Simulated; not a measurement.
# Hf4WF: a trial structure relaxed, part 4 of 4

The task: take a trial cell of Hf4WF to zero force and stress.

DFT PBE, scalar-relativistic, plane waves, PAW. Earlier steps stand in the parts before.

## (5) A run with other settings

File input.yaml:

```yaml
crystal:
  lattice:
    - [6.0238563239, 0.0, 0.0]
    - [-3.011928162, 5.2168126053, 0.0]
    - [0.0, 0.0, 4.5482160554]
  atoms:
    - { symbol: Hf, position: [0.3333333333, 0.6666666667, 0.0] }
    - { symbol: Hf, position: [0.6759568255, 0.8379784127, 0.5] }
    - { symbol: Hf, position: [0.1620215873, 0.8379784127, 0.5] }
    - { symbol: Hf, position: [0.1620215873, 0.3240431745, 0.5] }
    - { symbol: W, position: [0.0, 0.0, 0.0] }
    - { symbol: F, position: [0.6666666667, 0.3333333333, 0.0] }
basis:
  ecutwfc: 30
kpoints:
  mp_grid: { grid: [6, 6, 8] }
hamiltonian:
  xc: pbe
scf:
  occupations: { method: gaussian, width: 0.1 }
  max_iter: 50
output:
  forces: true
  eigenvalues: true
  stress: true
```

Command:

```console
$ dft run input.yaml --threads 1 --pin off --max-ram 2560MiB --backend cpu --events-out ev --progress --plain --runs-dir out
```

The log of the run:

```text
Error: inconsistent input (basis.ecutwfc, kpoints): the smallest per-k basis holds n_pw = 45 plane waves (k-point 30, counted from 0 among those solved) but the deck needs at least 64 band(s) per channel, and no run solves more bands than the smallest per-k basis has plane waves; raise basis.ecutwfc until the smallest per-k basis, which caps the automatic band count, holds at least 64 plane waves
```

Wall time 0.11 s (1 thread of Arm Neoverse N1, shared host); peak memory 0.079 GiB.

## (6) Why it ended so

Nothing was computed: the input was turned down at the start. It says: «inconsistent input (basis.ecutwfc, kpoints): the smallest per-k basis holds n_pw = 45 plane waves (k-point 30, counted from 0 among those solved) but the deck needs at least 64 band(s) per channel ...»

The suspect setting: basis.ecutwfc is 30. With so few plane waves the basis is incomplete by a wide margin. At this value the smallest basis holds 45 plane waves, fewer than the 64 bands to be solved.

Remedy: set basis.ecutwfc to 420.

## (7) Results

The summary covers parts 1 to 4. Changes of volume or cell count from the first structure of part 1.

```
                                                              quantity                                                                       value
                                symmetry at the end (tolerance 0.05 Å)                                                 space group P-6m2 (No. 187)
                                                     conventional cell  a = 6.024 Å, b = 6.024 Å, c = 4.548 Å, α = 90.00°, β = 90.00°, γ = 120.00°
                                                                volume                                                               23.82 Å³/atom
energy over the elements (uncorrected; H, N, O, F and Cl as molecules)                                                               +0.84 eV/atom
                                                       gap on the mesh                                                                none (metal)
```

In words: The space group P-6m2 (No. 187) is kept, and the volume per atom grows by 29.5 % from the first guess. With a positive formation energy it can't be a ground state. No finished test with a distortion of lower symmetry is shown, so the end may be a saddle point. Spin-orbit coupling is left out for Hf, W. Other magnetic orders were not searched.
